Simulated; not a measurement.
# La (Lanthanum) (101): surface energy and levels, part 2 of 3

The task, for La (Lanthanum): cut the (101) surface, relax it and get its surface energy and levels.

DFT PBEsol, scalar-relativistic, plane waves, PAW. Earlier steps stand in the parts before.

## 4. The slab as cut, atoms at the bulk's places

The cell repeats along c, and a dipole correction in the vacuum removes the field between the copies.

Input file input.yaml:

```yaml
crystal:
  lattice:
    - [3.6393324308, 0.0, 0.0]
    - [-1.8196662154, 6.780745122, 0.0]
    - [0.0, 0.0, 26.6274881354]
  atoms:
    - { symbol: La, position: [0.7780338688, 0.5560677377, 0.2816638191] }
    - { symbol: La, position: [0.0460378534, 0.0920757068, 0.2991307135] }
    - { symbol: La, position: [0.3860577762, 0.7721155525, 0.3864651859] }
    - { symbol: La, position: [0.6540617608, 0.3081235216, 0.4039320804] }
    - { symbol: La, position: [0.9940816837, 0.9881633673, 0.4912665528] }
    - { symbol: La, position: [0.2620856682, 0.5241713365, 0.5087334472] }
    - { symbol: La, position: [0.6021055911, 0.2042111821, 0.5960679196] }
    - { symbol: La, position: [0.8701095756, 0.7402191513, 0.6135348141] }
    - { symbol: La, position: [0.2101294985, 0.420258997, 0.7008692865] }
    - { symbol: La, position: [0.478133483, 0.9562669661, 0.7183361809] }
basis:
  ecutwfc: 420
kpoints:
  mp_grid: { grid: [10, 5, 1] }
hamiltonian:
  xc: pbesol
scf:
  occupations: { method: gaussian, width: 0.1 }
output:
  forces: true
  stress: true
  eigenvalues: true
  write_density: true
  write_potential: true
  elf: true
  volumetric_format: npy
efield:
  axis: 3
  dipole_correction: true
```

Started as:

```bash
$ dft run input.yaml --threads 1 --pin off --max-ram 2560MiB --backend cpu --events-out ev --progress --plain --runs-dir out
```

Standard output:

```text
Warning: crystal.symmetry: narrowed to the stabiliser of the k-point mesh — unitary ops 2 → 1; excluded 1 operation that carries a point of the 10×5×1 mesh (shift [0, 0, 0]) off the mesh (the run samples exactly the mesh kpoints.mp_grid names, as under crystal.symmetry.detect: false, and its converged state has the mesh's symmetry, not the crystal's; ε∞, the Born charges and the force constants of a linear response (`dielectric:` by the response, `phonons.method: dfpt`) are averaged over those of the crystal's operations that the state keeps within a tolerance, where `mesh_tensors`, `unaveraged_element` or `gamma_mean_max_change_ev_ang2` stands beside them; a row that `dielectric.field_direction` solves alone is averaged likewise, with nothing beside; a Γ-centred mesh of equal divisions is mapped onto itself by every operation and keeps the whole group, as does a half-shifted one under kpoints.further_shifts: images)
Warning: RAYON_NUM_THREADS=1 ignored (pool sized by the plan → 1); use --threads N
Engine: dft, x86_64-unknown-linux-gnu
Pseudopotentials: kind: paw
Pseudopotential: La, paw, valence charge 11, recommended cutoff 420 eV (normal), La.paw
Functional definition: PBEsol
  exchange = pbesol_x
  correlation = pbesol_c
Crystal: 10 atoms, lattice volume = 657.097 Å³
Basis set: ecut = 420 eV, 12805 PW (Γ), exchange–correlation on 50×96×360 points (8 copies of the dense FFT grid, shifted against one another)
Bands: 66, of which v1, the nominal top of the filled ones, is band 55 counted from 1 (54 counted from 0)
Symmetry: 1 space group operations
k-points: 26 of 50 (time reversal used)
Non-local potential: La, projectors of the file, l = 0: 3, l = 1: 2, l = 2: 2, l = 3: 3
PAW form: soft (Blöchl's): semilocal exchange-correlation on the pseudo side does not see the compensation charge
PAW frozen core: La, regenerated for the run's functional, and the local potential with it (the file was generated under x = pbe(κ = 0.804, μ = 0.2195149727645171), c = pbe(β = 0.06672455060314922))
PAW one-centre angular grid: La, 590 points (default); XC on 64 Gauss nodes
Initial density: superposition of atomic densities (neutral atoms: chi_scale 0, normalization atom), corrected by the library's trained network
Initial wavefunctions: pseudopotential atomic-orbital guess
Functional: x = pbesol(κ = 0.804, μ = 0.12345679012345678), c = pbesol(β = 0.046)
SCF iter   1: F=—  HF=-61609.871441 eV  |F-HF|=—  |Δ(HF+E_count)|=         —  Δρ=3.90e-3  dr2=1.91e0  ethr=1.77e-3  p=-0.000 e·Å  D=-2.06e-12 V/Å  ΔV_dip=0.00 eV  dr2_dipole=3.46e-7  V_vac-E_F(+/−)=3.03/3.03 eV  ⟨swp⟩=7.8  Hψ=9726  notcnv=0
efield: sawtooth ramp at fractional position 0.9500 (placed from the atoms, in the widest stretch of the axis that holds none; the zero of the levels goes with the place), width 0.1000; the density the first Hamiltonian is built on has a dipole p = -0.000 e·Å; the dipole correction subtracts the counter field D = -2.06e-12 V/Å, which shifts the + side's vacuum level by +0.00 eV against the − side's; the planar-averaged density in the ramp window peaks in size at 8.3e-5 e/Å³
preconditioner: auto → LDOS  [metal: Δε(μ)=0.002 eV  Ē_g=11.771 eV  σ=0.100 eV  W_gap=0.01  n_scr=96 (ndim 8)  ℏωp=13.7 eV  f_vac=0.399  D(μ)=18.36/eV (n_scr^D=130)  β→1.0]
SCF iter   2: F=—  HF=-61609.827781 eV  |F-HF|=—  |Δ(HF+E_count)|=   4.37e-2  Δρ=1.02e-3  dr2=1.56e-2  ethr=1.73e-3  p=-0.000 e·Å  D=-1.17e-7 V/Å  ΔV_dip=0.00 eV  dr2_dipole=1.04e-7  V_vac-E_F(+/−)=3.06/3.06 eV  ⟨swp⟩=3.2  Hψ=2233  notcnv=0  defer=41
SCF iter   3: F=—  HF=-61609.831900 eV  |F-HF|=—  |Δ(HF+E_count)|=   4.12e-3  Δρ=4.92e-4  dr2=4.85e-3  ethr=1.41e-5  p=0.000 e·Å  D=6.10e-6 V/Å  ΔV_dip=-0.00 eV  dr2_dipole=6.14e-8  V_vac-E_F(+/−)=3.05/3.05 eV  ⟨swp⟩=3.0  Hψ=3212  notcnv=0  defer=41
SCF iter   4: F=—  HF=-61609.831529 eV  |F-HF|=—  |Δ(HF+E_count)|=   3.70e-4  Δρ=2.18e-4  dr2=1.76e-3  ethr=4.41e-6  p=0.000 e·Å  D=3.91e-6 V/Å  ΔV_dip=-0.00 eV  dr2_dipole=5.91e-8  V_vac-E_F(+/−)=3.04/3.04 eV  ⟨swp⟩=2.0  Hψ=2896  notcnv=0  defer=41
SCF iter   5: F=—  HF=-61609.831423 eV  |F-HF|=—  |Δ(HF+E_count)|=   1.07e-4  Δρ=9.79e-5  dr2=1.67e-4  ethr=1.60e-6  p=0.000 e·Å  D=6.18e-7 V/Å  ΔV_dip=-0.00 eV  dr2_dipole=1.37e-8  V_vac-E_F(+/−)=3.03/3.03 eV  ⟨swp⟩=2.0  Hψ=2066  notcnv=0  defer=41
SCF iter   6: F=—  HF=-61609.831421 eV  |F-HF|=—  |Δ(HF+E_count)|=   2.24e-6  Δρ=3.04e-5  dr2=5.09e-5  ethr=1.52e-7  p=0.000 e·Å  D=9.13e-7 V/Å  ΔV_dip=-0.00 eV  dr2_dipole=1.81e-12  V_vac-E_F(+/−)=3.02/3.02 eV  ⟨swp⟩=3.0  Hψ=3477  notcnv=0  defer=41
SCF iter   7: F=—  HF=-61609.831530 eV  |F-HF|=—  |Δ(HF+E_count)|=   1.10e-4  Δρ=1.50e-5  dr2=9.48e-6  ethr=4.63e-8  p=0.000 e·Å  D=5.12e-7 V/Å  ΔV_dip=-0.00 eV  dr2_dipole=2.66e-9  V_vac-E_F(+/−)=3.02/3.02 eV  ⟨swp⟩=2.1  Hψ=2110  notcnv=0  defer=41
SCF iter   8: F=—  HF=-61609.831531 eV  |F-HF|=—  |Δ(HF+E_count)|=   1.99e-7  Δρ=4.49e-6  dr2=1.23e-6  ethr=8.62e-9  p=0.000 e·Å  D=4.30e-7 V/Å  ΔV_dip=-0.00 eV  dr2_dipole=4.47e-10  V_vac-E_F(+/−)=3.02/3.02 eV  ⟨swp⟩=2.0  Hψ=2090  notcnv=0  defer=41
SCF iter   9: F=—  HF=-61609.831531 eV  |F-HF|=—  |Δ(HF+E_count)|=   8.92e-8  Δρ=2.24e-6  dr2=1.01e-7  ethr=9.09e-11  p=0.000 e·Å  D=1.13e-7 V/Å  ΔV_dip=-0.00 eV  dr2_dipole=6.84e-11  V_vac-E_F(+/−)=3.02/3.02 eV  ⟨swp⟩=29.7  Hψ=19110  notcnv=0
SCF iter  10: F=-61609.831531 eV  HF=-61609.831531 eV  |F-HF|=1.61e-8  |Δ(HF+E_count)|=   2.82e-9  Δρ=1.04e-6  dr2=4.30e-8  ethr=9.09e-11  p=0.000 e·Å  D=1.65e-7 V/Å  ΔV_dip=-0.00 eV  dr2_dipole=4.37e-11  V_vac-E_F(+/−)=3.02/3.02 eV  ⟨swp⟩=12.9  Hψ=13163  notcnv=0
WARN: efield: at this solve's end the planar-averaged density reaches 1.94e-5 e/Å³ inside the ramp window [0.9124, 0.0876] (bound 1e-5 e/Å³); the window's nearer edge stands 5.17 Å from this solve's nearest atom along the axis. Its work functions, free energy, forces, stress, dipole, levels and responses can be off, and this figure does not tell by how much. A short vacuum, a low `basis.ecutwfc` or `basis.ecutrho_ratio` and negative occupations (`scf.occupations.method`) can put density there. See the manual's quickstart, § The vacuum guard
SCF 1 converged in 10 iterations: F = -61609.831531 eV  dr2 = 4.30e-8
WARN: The output density's exchange-correlation potential varies sharply where the density is thin. Do not read a vacuum level from v_tot or v_xc, or from such a field of the output density. On a cell that repeats whose density bears no net charge and no dipole along the vacuum's axis use v_es (v_loc + v_h of the components); under efield.dipole_correction with no amplitude use v_es + v_field, which holds any external_charges[].barrier, or the levels of the report's work_function block, which leave it out; under a non-zero efield.amplitude the vacuum is tilted and has no level; on a cell that repeats and bears such a dipole with no correction it is tilted too, and efield.dipole_correction with no amplitude gives each side of its ramp a level where efield: is served; in a cell that repeats whose density bears a net charge (total_charge, or a fill off its count) it is curved and has none; of a slab under crystal.periodic whose density bears no net charge use v_es, which has a level on each side, short of where the two are joined; of another it falls or rises all the way out and has none; of a slab beside external_charges read slab_vacuum_level instead, which it has where they leave it neutral. The grid or the basis barely resolves most such structure, and the values can differ between equally converged runs; as a rule a tighter scf.convergence.dr2_threshold does not remove it. Where the density itself ripples (under the LDA too) a higher basis.ecutwfc lessens it. The files hold the spikes' plane waves up to the density's cutoff. Files: v_tot_of_output_density and the like, and their columns of v_z.tsv (output.write_potential); v_xc_of_output_density and the like, and their columns of v_comp_z.tsv (output.write_potential_components). Measured: with its Gaussian average of σ = 0.25 Å subtracted twice, the exchange-correlation potential is over 0.1 eV at 7193 of the grid points where the equally averaged density (valence and model cores) is under 1e-3 e/Å³, and 0.876 eV at the most among them, at an averaged density of 5.6e-7 e/Å³. The input density's (outcome.potential() and, of a run that writes arrays, v_tot and v_xc) is over 0.1 eV, so measured, at 3471 points of its own thin density, 0.992 eV at the most. See output.write_potential in the manual, Limitations
SCF converged after 10 iterations
Free energy (F): -61609.831531 eV
Harris-Foulkes:  -61609.831531 eV  (|F-HF|=1.61e-8)
Internal energy: -61609.737002 eV  (E = F + TS)
E sigma→0 (E₀):  -61609.784266 eV
Entropy (-TS):   -0.094529 eV (-9.453 meV/atom)
Fermi energy:    4.899143 eV
Dipole field:    D = -0.000005 V/Å  (p = -0.000017 e·Å, saw-weighted, corrected)
Work function:   Φ+ = 3.0170 eV   Φ− = 3.0168 eV
Levels:          The Fermi level and band energies are counted from a zero that moves with the ramp; work functions are not
Vacuum region:   at the solve's end the planar-averaged density reaches 1.94e-5 e/Å³ inside the ramp window [0.9124, 0.0876] (bound 1e-5 e/Å³)
--- Per-component energies (eV) ---
  E_band       = -1122.426721
  E_kinetic    = 1933.616368
  E_local      = -48794.306989  (includes V_loc(G=0)·N_el)
  E_nonlocal   = 963.958022
  E_hartree    = 23443.975482
  E_xc         = -1381.769178
  E_vxc        = -1470.335044  (∫ρ·V_xc dr)
  E_paw        = -53282.452673  (= ΣΔE_a)
  E_vpaw       = -643.271103  (= ΣTr[D̂ρ^β])
  E_aug_tail   = -0.000002  (compensation charges beyond the density's cutoff)
  E_efield     = 0.000000  (sawtooth field / dipole correction)
  E_vefield    = 0.000000  (∫n·V_field dr)
  E_ewald      = 15505.546873
  E_core_change = 1.695095  (= ΣΔE_core)
  E_smearing   = -0.094529  (= −TS)
  E_closure    = 0.000000  (closes the sum)
  Σ components = -61609.831531   (vs F -61609.831531, Δ=0.00e0)
--- Forces (eV/Å), atoms counted from 1 ---
  atom   1  La     0.00079512    -0.05294900     0.25336676
  atom   2  La    -0.00154338     0.01773907     0.15339932
  atom   3  La    -0.00692249    -0.00383783    -0.23595261
  atom   4  La     0.00668632     0.03579846    -0.15612858
  atom   5  La    -0.01714711     0.02043546    -0.06232485
  atom   6  La     0.01714713    -0.02043411     0.06233162
  atom   7  La    -0.00668650    -0.03581223     0.15612852
  atom   8  La     0.00692268     0.00385399     0.23592946
  atom   9  La     0.00154325    -0.01777528    -0.15338316
  atom  10  La    -0.00079587     0.05298185    -0.25336117
  max |Σ_I F_I| component: 5.32e-6 eV/Å
--- Stress (GPa, compression-positive) ---
       -0.546614       0.003272       0.005579
        0.003272      -0.733459       0.062510
        0.005579       0.062510      -0.568679
  P = ⅓ Tr σ = -0.6163 GPa (-6.163 kbar)
--- Band table (eV; the first three rows and the last of 26) ---
  k-point 0: bands = ["-28.1740", "-28.1738", "-27.9485", "-27.9476", "-27.7746", "-27.6092", "-27.5782", "-27.5339", "-27.4795", "-27.4745", "-12.3817", "-12.3476", "-12.2571", "-12.2376", "-12.1399", "-12.1019", "-12.0884", "-11.7757", "-11.6476", "-11.5195", "-11.3491", "-11.3489", "-11.2680", "-11.2509", "-11.1714", "-11.1699", "-11.1668", "-11.1495", "-11.1015", "-10.9842", "-10.9688", "-10.9337", "-10.8944", "-10.8251", "-10.8014", "-10.7412", "-10.7342", "-10.6813", "-10.6322", "-10.6135", "1.9560", "2.4839", "3.0316", "3.1410", "3.1776", "3.2735", "3.3406", "3.7049", "3.7483", "4.0046", "4.3736", "4.3833", "4.5583", "4.6657", "4.9188", "5.1331", "5.2382", "5.2740", "5.3153", "5.4912", "5.6547", "5.8194", "5.8834", "5.9314", "6.0724", "6.1769"]
  k-point 1: bands = ["-28.1678", "-28.1676", "-27.9548", "-27.9541", "-27.7592", "-27.6082", "-27.5953", "-27.5318", "-27.4845", "-27.4727", "-12.3201", "-12.2831", "-12.2266", "-12.1622", "-12.1143", "-12.0572", "-11.9738", "-11.7826", "-11.7146", "-11.5423", "-11.3794", "-11.3657", "-11.3642", "-11.3169", "-11.2787", "-11.1594", "-11.1505", "-11.1404", "-11.0460", "-11.0427", "-10.9736", "-10.8862", "-10.8734", "-10.8505", "-10.8485", "-10.7720", "-10.7265", "-10.7022", "-10.6868", "-10.6260", "2.2033", "2.6983", "3.0661", "3.1986", "3.3286", "3.3506", "3.4684", "3.5702", "3.7601", "3.9100", "4.4668", "4.5381", "4.6837", "4.7115", "4.8461", "5.0727", "5.2358", "5.2595", "5.3224", "5.4728", "5.6314", "5.7938", "5.8654", "5.9439", "6.0294", "6.0579"]
  k-point 2: bands = ["-28.1568", "-28.1567", "-27.9659", "-27.9656", "-27.7169", "-27.6592", "-27.5765", "-27.5399", "-27.4878", "-27.4741", "-12.2442", "-12.1706", "-12.0600", "-12.0245", "-11.9958", "-11.9483", "-11.8835", "-11.8154", "-11.6925", "-11.6315", "-11.5987", "-11.4903", "-11.3881", "-11.3866", "-11.3852", "-11.1940", "-11.1530", "-11.1377", "-11.1296", "-11.0720", "-10.9984", "-10.9160", "-10.8673", "-10.8575", "-10.8159", "-10.8112", "-10.7394", "-10.7378", "-10.6959", "-10.6599", "2.8194", "3.1689", "3.2258", "3.2934", "3.3680", "3.4590", "3.5472", "3.6646", "3.8036", "3.8436", "4.0544", "4.4988", "4.7024", "4.8307", "4.9543", "5.0512", "5.1427", "5.2542", "5.3382", "5.5099", "5.5643", "5.7836", "5.8271", "5.9082", "5.9732", "6.0255"]
  k-point 25: bands = ["-28.0626", "-28.0626", "-27.8684", "-27.8684", "-27.5743", "-27.5334", "-27.4853", "-27.4846", "-27.4228", "-27.4217", "-12.3826", "-12.3679", "-12.2928", "-12.2850", "-12.1957", "-12.1425", "-12.1267", "-12.0422", "-12.0276", "-11.9554", "-11.7895", "-11.7736", "-11.6869", "-11.6276", "-11.5600", "-11.5057", "-11.4257", "-11.3755", "-11.3580", "-11.2775", "-11.2559", "-11.1954", "-11.1513", "-11.1336", "-11.0163", "-10.9996", "-10.9621", "-10.9432", "-10.8943", "-10.8737", "3.1294", "3.3525", "3.3940", "3.4238", "3.5764", "3.6980", "3.7723", "3.8997", "4.0709", "4.1152", "4.3070", "4.4651", "4.5133", "4.6036", "4.6681", "4.8270", "4.9404", "5.0056", "5.3216", "5.4333", "5.5767", "5.7303", "5.8606", "5.9484", "5.9851", "6.0513"]
```

It took 8.8 min on 1 thread of AMD EPYC (Zen 3), shared host; peak memory 1.1 GiB.

Read from this run: work function 3.02 eV.

Plane-averaged electrostatic potential energy of an electron across the slab, counted from the Fermi level:

z (Å), V (eV) and a bar:
```
     1.78       3.02 ##############################
     2.37       3.02 ##############################
     2.66       3.01 ##############################
     3.25       3.01 ##############################
     3.55       3.00 ##############################
     4.14       2.98 ##############################
     4.73       2.88 ##############################
     5.03       2.78 ##############################
     5.62       2.28 ############################
     5.92       1.74 ###########################
     6.51      -0.93 ######################
     7.10      -7.71 ########
     7.40     -10.60 ##
     7.99     -10.89 #
     8.28      -8.19 #######
     8.88      -1.61 ####################
     9.17      -0.76 ######################
     9.76      -5.62 ############
    10.36     -11.18 
    10.65     -11.36 
    11.24      -6.25 ###########
    11.54      -2.86 ##################
    12.13      -1.53 #####################
    12.72      -7.77 #######
    13.02     -10.55 ##
    13.61     -10.55 ##
    13.91      -7.77 #######
    14.50      -1.53 #####################
    15.09      -2.86 ##################
    15.38      -6.25 ###########
    15.98     -11.36 
    16.27     -11.18 
    16.86      -5.62 ############
    17.46      -0.76 ######################
    17.75      -1.61 ####################
    18.34      -8.19 #######
    18.64     -10.89 #
    19.23     -10.60 ##
    19.53      -7.71 ########
    20.12      -0.93 ######################
    20.71       1.74 ###########################
    21.01       2.28 ############################
    21.60       2.78 ##############################
    21.89       2.88 ##############################
    22.49       2.98 ##############################
    23.08       3.00 ##############################
    23.37       3.01 ##############################
    23.96       3.02 ##############################
    24.26       3.02 ##############################
    24.85       3.02 ##############################
```

The maps below are laid out on this run's own conventional cell (a, b, c = 13.561, 3.639, 26.627 Å).

Density in a lattice plane of the grid's cell (edges 13.56 and 26.63 Å, at 0.000 of the third edge), which holds La.

Values in e/Å³, 12 rows by 6 columns:
```
0.00 0.00 0.00 0.00 0.00 0.00
0.00 0.00 0.00 0.00 0.00 0.00
0.07 0.14 0.05 1.10 0.05 0.04
0.09 0.59 0.11 0.19 0.12 0.16
0.11 0.09 0.09 0.18 0.97 0.94
1.40 0.27 0.84 0.10 0.08 0.10
0.09 0.11 0.63 0.11 1.55 0.09
0.55 0.10 0.13 0.11 0.12 0.16
0.12 0.07 0.05 0.04 0.08 0.51
0.00 0.00 0.00 0.00 0.00 0.00
0.00 0.00 0.00 0.00 0.00 0.00
0.00 0.00 0.00 0.00 0.00 0.00
```
Columns run along the first of these edges and rows up along the second, over one cell in 6 and 12 even steps from the bottom left corner. Atoms in the plane (fractional): La at (0.78, 0.28), La at (0.05, 0.30), La at (0.39, 0.39), La at (0.65, 0.40), La at (0.99, 0.49), La at (0.26, 0.51), La at (0.60, 0.60), La at (0.87, 0.61), La at (0.21, 0.70), La at (0.48, 0.72).

ELF in the same plane.

Ten even steps from ' ' (0.00) to '@' (0.84):
```
                        
                        
                        
::==..  ..    ..::..--..
--**::--::##@@..==::##::
::::%%##::@@%%----..**==
++**..::==++::::--==##**
::..--##..::::..@@..%%@@
::==::##::##--++::++--..
  ==--..%%--..++++..--%%
##::++::..--++::++::##::
##==..--@@##..%%  ==::..
::::++**++%%==--::::++==
@@##::----**::::--%%@@::
::--++--::##--==::@@%%::
    ==::..--..::..    ..
                        
                        
                        
                        
```
Columns run along the first of these edges and rows up along the second, over one cell in 12 and 20 even steps from the bottom left corner. Atoms in the plane (fractional): La at (0.78, 0.28), La at (0.05, 0.30), La at (0.39, 0.39), La at (0.65, 0.40), La at (0.99, 0.49), La at (0.26, 0.51), La at (0.60, 0.60), La at (0.87, 0.61), La at (0.21, 0.70), La at (0.48, 0.72).

Both are smooth fields of the valence electrons: close to the nuclei they are not physical.

Outside the cores ELF peaks at 0.72 between the atoms, 2.5 Å from La; 0.62 outside the outer layer, 2.5 Å from La.

[end of part 2 of 3]
